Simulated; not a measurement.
# C2H7ClF2MoO3: one molecule under many settings

How do the results and run time of C2H7ClF2MoO3 respond when the settings are drawn wide?

The runs use an electronic-structure code, Gaussian basis; the settings change from run to run.

1 further run of the same task is left out (for a known fault of the program). Runs told in other sessions of the task aren't counted.

## Step 1: The relaxed structure

The structure was relaxed beforehand with PBE0-D4 in a triple-zeta def2 set. Mo takes a core potential in def2 sets; no spin-orbit term is included.

16 atoms, charge 0, spin multiplicity 1.

Atoms are counted from 1 here; the program's logs count them from 0.

Bond lengths: C1–O2 1.397 Å, C1–H10 1.094 Å, C1–H11 1.091 Å, C1–H12 1.095 Å, O2–Mo3 1.818 Å, Mo3–O4 1.892 Å, Mo3–F5 1.869 Å, Mo3–F6 1.874 Å, Mo3–Cl7 2.344 Å, Mo3–O8 1.813 Å, O4–H13 0.964 Å, O8–C9 1.392 Å, C9–H14 1.095 Å, C9–H15 1.093 Å, C9–H16 1.092 Å. Angles: O2–C1–H10 109.3°, O2–C1–H11 108.9°, O2–C1–H12 108.3°, H10–C1–H11 110.9°, H10–C1–H12 109.4°, H11–C1–H12 110.1°, C1–O2–Mo3 134.3°, O2–Mo3–O4 85.2°, O2–Mo3–F5 86.4°, O2–Mo3–F6 164.6°, O2–Mo3–Cl7 101.9°, O2–Mo3–O8 96.1°, O4–Mo3–F5 92.9°, O4–Mo3–F6 81.7°, O4–Mo3–Cl7 171.5°, O4–Mo3–O8 99.4°, F5–Mo3–F6 86.2°, F5–Mo3–Cl7 82.9° and more.

## Step 2: r2SCAN0/def2-SVP

This run has charge +1, multiplicity 2.

in.yaml reads:

```yaml
crystal:
  periodic: [false, false, false]
  atoms:
    - {symbol: C, position_ang: [1.724951, -0.575075, -1.999982]}
    - {symbol: O, position_ang: [1.043209, -0.526440, -0.781238]}
    - {symbol: Mo, position_ang: [-0.107489, 0.655903, -0.017218]}
    - {symbol: O, position_ang: [-1.158909, 0.390833, -1.567240]}
    - {symbol: F, position_ang: [0.915785, 1.994553, -0.826169]}
    - {symbol: F, position_ang: [-1.385304, 1.991738, 0.289958]}
    - {symbol: Cl, position_ang: [1.074791, 1.311724, 1.898003]}
    - {symbol: O, position_ang: [-0.903842, -0.538284, 1.089739]}
    - {symbol: C, position_ang: [-1.198388, -0.925839, 2.393614]}
    - {symbol: H, position_ang: [2.277755, 0.357988, -2.142410]}
    - {symbol: H, position_ang: [2.402218, -1.430243, -1.991531]}
    - {symbol: H, position_ang: [0.988458, -0.686667, -2.802663]}
    - {symbol: H, position_ang: [-1.876335, 1.024364, -1.679555]}
    - {symbol: H, position_ang: [-0.462855, -0.475484, 3.068702]}
    - {symbol: H, position_ang: [-2.200988, -0.576423, 2.653445]}
    - {symbol: H, position_ang: [-1.155963, -2.015246, 2.458846]}
basis:
  gaussian: {orbitals: def2-SVP}
total_charge: 1
magnetization: {spin_polarized: true, initial_magnetization: 1}
hamiltonian: {xc: {name: r2SCAN0}}
output: {forces: true}
```

Run with:

```console
> dft run in.yaml --threads 4 --pin off --events-out ev --progress --plain --max-ram 41984MiB --backend cpu
```

What it wrote, cut to the lines that bear on the results:

```text
Functional definition: r2SCAN0
  name "r2SCAN0"
  cite "Bursch, Neugebauer, Ehlert & Grimme, J. Chem. Phys. 156, 134105 (2022) doi:10.1063/5.0086040"
  cite "Furness, Kaplan, Ning, Perdew & Sun, J. Phys. Chem. Lett. 11, 8208 (2020) doi:10.1021/acs.jpclett.0c02405"
  cite "Furness, Kaplan, Ning, Perdew & Sun, J. Phys. Chem. Lett. 11, 9248 (2020) doi:10.1021/acs.jpclett.0c03077"
  parent r2scan
[...]
1778 factors; integrals over basis functions are off by at most 1.5e-3 eV
[...]
mean field -28111.04211417 eV, -1033.0617433472 hartree, gradient 5.0e-7 eV, S^2 0.827788; 7 other end points of the search recorded, 0 dependent functions left out
[...]
reference -28111.04214074 eV, -1033.0617443236 hartree; 46, 45 occupied and 136, 137 virtual orbitals, 1778 factors
Total energy: -28111.04214074 eV, -1033.0617443236 hartree
Atom 0 at     1.724951    -0.575075    -1.999982 Å, force     0.432916    -0.559947     0.761842 eV/Å
Atom 1 at     1.043209    -0.526440    -0.781238 Å, force     1.087582    -0.515185    -0.838463 eV/Å
Atom 2 at    -0.107489     0.655903    -0.017218 Å, force    -3.697440     0.991208    -2.682165 eV/Å
Atom 3 at    -1.158909     0.390833    -1.567240 Å, force     1.168824    -0.058122     1.248878 eV/Å
Atom 4 at     0.915785     1.994553    -0.826169 Å, force    -0.189084    -0.592072     0.566258 eV/Å
Atom 5 at    -1.385304     1.991738     0.289958 Å, force     0.769672    -0.555996     0.178345 eV/Å
Atom 6 at     1.074791     1.311724     1.898003 Å, force     0.856327     0.400510     1.047031 eV/Å
Atom 7 at    -0.903842    -0.538284     1.089739 Å, force     0.576150     0.674842    -0.027438 eV/Å
Atom 8 at    -1.198388    -0.925839     2.393614 Å, force     0.036889    -0.166103     0.161548 eV/Å
Atom 9 at     2.277755     0.357988    -2.142410 Å, force    -0.091110     0.425515    -0.082376 eV/Å
Atom 10 at     2.402218    -1.430243    -1.991531 Å, force    -0.030089    -0.143596     0.004859 eV/Å
Atom 11 at     0.988458    -0.686667    -2.802663 Å, force    -0.391351     0.116588    -0.217448 eV/Å
Atom 12 at    -1.876335     1.024364    -1.679555 Å, force    -0.300862     0.137752    -0.158046 eV/Å
Atom 13 at    -0.462855    -0.475484     3.068702 Å, force     0.004725    -0.038515     0.113270 eV/Å
Atom 14 at    -2.200988    -0.576423     2.653445 Å, force    -0.189620     0.027126    -0.047015 eV/Å
Atom 15 at    -1.155963    -2.015246     2.458846 Å, force    -0.043529    -0.144005    -0.029080 eV/Å
Dipole moment:     0.266557    -0.921446     0.166106 e Å
```

It took 79 s on 4 threads of AMD EPYC 7R13, shared host; peak memory 1.2 GiB.

Largest force 4.674 eV/Å, ⟨S²⟩ 0.828.

## Step 3: PBE-QIDH/cc-pVTZ-DK

This run has charge -1, multiplicity 2.

in.yaml: that of step 2 with these lines changed.

```diff
@@ -20,6 +20,5 @@
 basis:
-  gaussian: {orbitals: def2-SVP}
-total_charge: 1
+  gaussian: {orbitals: cc-pVTZ-DK}
+total_charge: -1
 magnetization: {spin_polarized: true, initial_magnetization: 1}
-hamiltonian: {xc: {name: r2SCAN0}}
-output: {forces: true}
+hamiltonian: {xc: {name: PBE-QIDH}}
```

Run with:

```console
> dft run in.yaml --threads 4 --pin off --events-out ev --progress --plain --max-ram 41984MiB --backend cuda --devices 0, --max-vram 37GiB
```

What it wrote, cut to the lines that bear on the results:

```text
Functional definition: PBE-QIDH
  name "PBE-QIDH"
  cite "Brémond, Sancho-García, Pérez-Jiménez & Adamo, J. Chem. Phys. 141, 031101 (2014) doi:10.1063/1.4890314"
  cite "Perdew, Burke & Ernzerhof, Phys. Rev. Lett. 77, 3865 (1996) doi:10.1103/PhysRevLett.77.3865"
[...]
2584 factors; integrals over basis functions are off by at most 1.2e-3 eV
[...]
mean field -136443.38315271 eV, -5014.2018462152 hartree, gradient 6.3e-6 eV, S^2 0.756016; 4 other end points of the search recorded, 0 dependent functions left out
26 core orbitals not correlated: weight in the atoms' cores, before any rotation towards them, 1.000 or more for the frozen orbitals, at most 0.000 for the correlated occupied ones
reference -136443.38317941 eV, -5014.2018471965 hartree; 35, 34 occupied and 358, 359 virtual orbitals, 2584 factors
second order -71.64848837 eV of doubles, -0.00000000 eV of singles
Total energy: -136467.26600887 eV, -5015.0795249907 hartree
Relativity: scalar
```

It took 26 s on 1 × H100 (card shared with other runs) with 4 threads of AMD EPYC 7R13, shared host; peak host memory 2.2 GiB.

⟨S²⟩ 0.756.

## Step 4: LC-wPBE/def2-mTZVPP

Options: a grid of angular degree 47, a point charge of -1.00 e beside it.

in.yaml: that of step 3 with these lines changed.

```diff
@@ -20,5 +20,4 @@
 basis:
-  gaussian: {orbitals: cc-pVTZ-DK}
-total_charge: -1
-magnetization: {spin_polarized: true, initial_magnetization: 1}
-hamiltonian: {xc: {name: PBE-QIDH}}
+  gaussian: {orbitals: def2-mTZVPP, final_grid: {core_spheres: 20, valence_spheres: 16, degree: 47}, point_charges: [{charge: -1.00, position_ang: [5.955, -0.277, 0.138]}]}
+hamiltonian: {xc: {name: LC-wPBE}}
+output: {forces: true}
```

Run with:

```console
> dft run in.yaml --threads 4 --pin off --events-out ev --progress --plain --max-ram 41984MiB --backend cpu
```

What it wrote, cut to the lines that bear on the results:

```text
Functional definition: LC-wPBE
  name "LC-wPBE"
  cite "Vydrov & Scuseria, J. Chem. Phys. 125, 234109 (2006) doi:10.1063/1.2409292"
  cite "Heyd & Scuseria, J. Chem. Phys. 120, 7274 (2004) doi:10.1063/1.1668634"
  cite "Ernzerhof & Perdew, J. Chem. Phys. 109, 3313 (1998) doi:10.1063/1.476928"
  cite "Perdew, Burke & Ernzerhof, Phys. Rev. Lett. 77, 3865 (1996) doi:10.1103/PhysRevLett.77.3865"
  parent pbe
[...]
2088 factors; their error is unknown
795 factors; integrals over basis functions are off by at most 1.8e-5 eV
[...]
mean field -28140.18015727 eV, -1034.1325466806 hartree, gradient 7.3e-5 eV, S^2 0.000000; 0 other end points of the search recorded, 0 dependent functions left out
[...]
reference -28140.18015728 eV, -1034.1325466810 hartree; 46, 46 occupied and 207, 207 virtual orbitals, 2088 factors
Total energy: -28140.18015728 eV, -1034.1325466810 hartree
[...]
Atom 6 at     1.074791     1.311724     1.898003 Å, force    -0.041023     0.080042     0.113565 eV/Å
Atom 7 at    -0.903842    -0.538284     1.089739 Å, force    -0.227137    -0.277232     0.059634 eV/Å
Atom 8 at    -1.198388    -0.925839     2.393614 Å, force     0.017718     0.010061     0.218756 eV/Å
Atom 9 at     2.277755     0.357988    -2.142410 Å, force     0.055999    -0.093314     0.098577 eV/Å
Atom 10 at     2.402218    -1.430243    -1.991531 Å, force     0.049386     0.112923     0.081671 eV/Å
Atom 11 at     0.988458    -0.686667    -2.802663 Å, force    -0.053308     0.003776     0.073460 eV/Å
Atom 12 at    -1.876335     1.024364    -1.679555 Å, force     0.020817     0.032038     0.043048 eV/Å
Atom 13 at    -0.462855    -0.475484     3.068702 Å, force    -0.023407    -0.031958    -0.038964 eV/Å
Atom 14 at    -2.200988    -0.576423     2.653445 Å, force     0.019789    -0.006298    -0.008414 eV/Å
Atom 15 at    -1.155963    -2.015246     2.458846 Å, force     0.015274     0.026814    -0.005658 eV/Å
Dipole moment:     0.131485    -0.879723    -0.243017 e Å
```

Wall time 12 s (4 threads of AMD EPYC 7R13, shared host); peak memory 0.83 GiB.

Largest force 1.437 eV/Å, dipole 4.43 D.

## Step 5: wPBEh/def2-mTZVP

Set apart from the defaults: atoms shaken by 0.03 Å, density fitting with def2-universal-jkfit, a point charge of 1.00 e beside it, high accuracy.

in.yaml reads:

```yaml
crystal:
  periodic: [false, false, false]
  atoms:
    - {symbol: C, position_ang: [1.713304, -0.552630, -1.955490]}
    - {symbol: O, position_ang: [1.058407, -0.566036, -0.781089]}
    - {symbol: Mo, position_ang: [-0.126227, 0.668921, -0.050547]}
    - {symbol: O, position_ang: [-1.158376, 0.389323, -1.594182]}
    - {symbol: F, position_ang: [0.933516, 2.015941, -0.857852]}
    - {symbol: F, position_ang: [-1.366762, 1.951682, 0.282054]}
    - {symbol: Cl, position_ang: [1.026218, 1.333955, 1.873360]}
    - {symbol: O, position_ang: [-0.824284, -0.581381, 1.094039]}
    - {symbol: C, position_ang: [-1.242889, -0.949957, 2.374304]}
    - {symbol: H, position_ang: [2.279408, 0.355523, -2.140545]}
    - {symbol: H, position_ang: [2.418179, -1.357133, -1.998722]}
    - {symbol: H, position_ang: [0.961930, -0.628066, -2.771964]}
    - {symbol: H, position_ang: [-1.876725, 1.028988, -1.713759]}
    - {symbol: H, position_ang: [-0.486599, -0.471283, 3.068825]}
    - {symbol: H, position_ang: [-2.234391, -0.579054, 2.640910]}
    - {symbol: H, position_ang: [-1.149212, -2.043698, 2.451101]}
basis:
  gaussian: {orbitals: def2-mTZVP, fitting: {mean_field: def2-universal-jkfit}, point_charges: [{charge: 1.00, position_ang: [5.297, -0.137, 0.581]}]}
hamiltonian: {xc: {name: wPBEh}}
accuracy: high
```

Same command.

What it wrote, cut to the lines that bear on the results:

```text
Functional definition: wPBEh
  name "wPBEh"
  cite "Heyd, Scuseria & Ernzerhof, J. Chem. Phys. 118, 8207 (2003) doi:10.1063/1.1564060"
  cite "Krukau, Vydrov, Izmaylov & Scuseria, J. Chem. Phys. 125, 224106 (2006) doi:10.1063/1.2404663"
  cite "Heyd & Scuseria, J. Chem. Phys. 120, 7274 (2004) doi:10.1063/1.1668634"
  cite "Ernzerhof & Perdew, J. Chem. Phys. 109, 3313 (1998) doi:10.1063/1.476928"
  cite "Perdew, Burke & Ernzerhof, Phys. Rev. Lett. 77, 3865 (1996) doi:10.1103/PhysRevLett.77.3865"
  parent pbe
[...]
1044 factors; integrals over basis functions are off by at most 1.6e0 eV
1044 factors; integrals over basis functions are off by at most 5.4e-10 eV
[...]
mean field -28134.22078430 eV, -1033.9135437632 hartree, gradient 4.7e-8 eV, S^2 0.000000; 0 other end points of the search recorded, 0 dependent functions left out
reference -28134.22079192 eV, -1033.9135440433 hartree; 46, 46 occupied and 178, 178 virtual orbitals, 1044 factors
Total energy: -28134.22079192 eV, -1033.9135440433 hartree
```

Run time: 12 s. Hardware: 4 threads of AMD EPYC 7R13, shared host; peak memory 1.2 GiB.

(Continued in part 2 of 2.)
